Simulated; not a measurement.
# MoH+ (quintet): trial inputs and their diagnosis at distance Mo1–H2 = 4.593 Å

2 inputs are run for MoH+ (quintet) as typed; the log has to tell whether the result can be used and what must change.

Computed with an electronic-structure code, Gaussian basis. Level: the settings change from run to run.

29 further runs of the same task are left out: 18 for a known fault of the program, 11 that didn't finish.

## 1. The geometry

The geometry derives from a PBE0/def2-TZVP stationary point (not a proven minimum). One bond is set to the value named and the two fragments are kept rigid. No spin-orbit coupling is included. Elements past krypton take def2 core potentials.

2 atoms, charge 1, spin multiplicity 5.

Atoms are counted from 1 here; the program's logs count them from 0.

No contacts short enough for the rule that draws bonds.

Coordinates:

```xyz
2
charge 1, multiplicity 5
Mo    0.00000    0.00000    0.00000
H     0.00000    0.00000    4.59300
```

## 2. Input 1

Contents of in.yaml:

```yaml
crystal:
  periodic: [false, false, false]
  atoms:
    - {symbol: Mo, position_ang: [0.000000, 0.000000, 0.000000]}
    - {symbol: H, position_ang: [0.000000, 0.000000, 4.593000]}
basis:
  gaussian: {orbitals: def2-TZVP, fitting: {mean_field: def2-universal-jkfit}}
total_charge: 1
magnetization: {spin_polarized: false, initial_magnetization: 4}
correlation: {method: qcisd_t, electrons: outside_noble_gas}
accuracy: high
output: {forces: true}
```

On the command line:

```console
$ dft run in.yaml --threads 1 --pin off --events-out ev --progress --plain --max-ram 2393MiB
```

Output:

```text
Error: YAML parse error: error: line 10 column 23: unknown variant `qcisd_t`, expected one of mp2, rpa, ccsd, ccsd_t, bccd, bccd_t, ccsdt, ccsdt_q, ccsdt_q_b, ccsdtq, fci, sc_nevpt2, fic_nevpt4_sd, fic_mrcisd_q, fic_mrcisd_q_relaxed
  --> <input>:10:23
   |
 8 | total_charge: 1
 9 | magnetization: {spin_polarized: false, initial_magnetization: 4}
10 | correlation: {method: qcisd_t, electrons: outside_noble_gas}
   |                       ^ unknown variant `qcisd_t`, expected one of mp2, rpa, ccsd, ccsd_t, bccd, bccd_t, ccsdt, ccsdt_q, ccsdt_q_b, ccsdtq, fci, sc_nevpt2, fic_nevpt4_sd, fic_mrcisd_q, fic_mrcisd_q_relaxed
11 | accuracy: high
12 | output: {forces: true}
   |
```

Wall time 0.03 s (1 thread of Arm Neoverse V1, shared host).

What is wrong: The run was refused. The method's name isn't one that the program knows. Fix: name one from the list in the message.

## 3. Input 2

Contents of in.yaml:

```yaml
crystal:
  periodic: [false, false, false]
  atoms:
    - {symbol: Mo, position_ang: [0.000000, 0.000000, 0.000000]}
    - {symbol: H, position_ang: [0.000000, 0.000000, 4.593000]}
basis:
  gaussian: {orbitals: def2-TZVP}
total_charge: 1
magnetization: {spin_polarized: false, initial_magnetization: 4}
correlation: {active_space: {window: {electrons: 4, orbitals: 1}}}
scf: {lower_state_search: off}
```

The command is unchanged.

Output:

```text
Functional definition: HF
  name "HF"
  cite "Fock, Z. Phys. 61, 126 (1930) doi:10.1007/BF01340294"
  parent pbe
  exchange = exact_x
  correlation = 0
these checks for a lower state are left out or cut short: stability, starts, cluster_reference, orbital_swaps, neighbouring_geometries, increment
405 factors; integrals over basis functions are off by at most 3.7e-4 eV
mean field evaluation 1: about -1829.3724 eV, gradient 4.6e1 eV
mean field evaluation 2: about -1829.3778 eV, gradient 4.6e1 eV
mean field evaluation 4: about -1842.3462 eV, gradient 1.2e1 eV
mean field evaluation 8: about -1842.8997 eV, gradient 1.3e0 eV
mean field evaluation 16: about -1842.9968 eV, gradient 4.8e-2 eV
mean field -1842.99686618 eV, -67.7288856038 hartree, gradient 4.0e-6 eV, S^2 6.000000; 0 other end points of the search recorded, 0 dependent functions left out
reference -1842.99686618 eV, -67.7288856038 hartree; 9, 5 occupied and 37, 41 virtual orbitals, 405 factors
Error: 4 electrons in 1 orbitals form no window around the highest filled level of the reference
```

Run time: 0.3 s. Hardware: 1 thread of Arm Neoverse V1, shared host.

**Diagnosis.** The run stopped with an error. The active window can't be built from these electrons and orbitals. To mend it, choose counts that fit the spin, the electrons and the basis.

## 4. How the runs ended

| input | level | ended | cause | time |
| --- | --- | --- | --- | --- |
| 1 | 'qcisd_t'/def2-TZVP | refused | the method's name isn't one that the program knows | 0.03 s |
| 2 | CASSCF(4,1)/def2-TZVP | stopped by an error | the active window can't be built from these electrons and orbitals | 0.3 s |

1 refused, 1 stopped by an error.
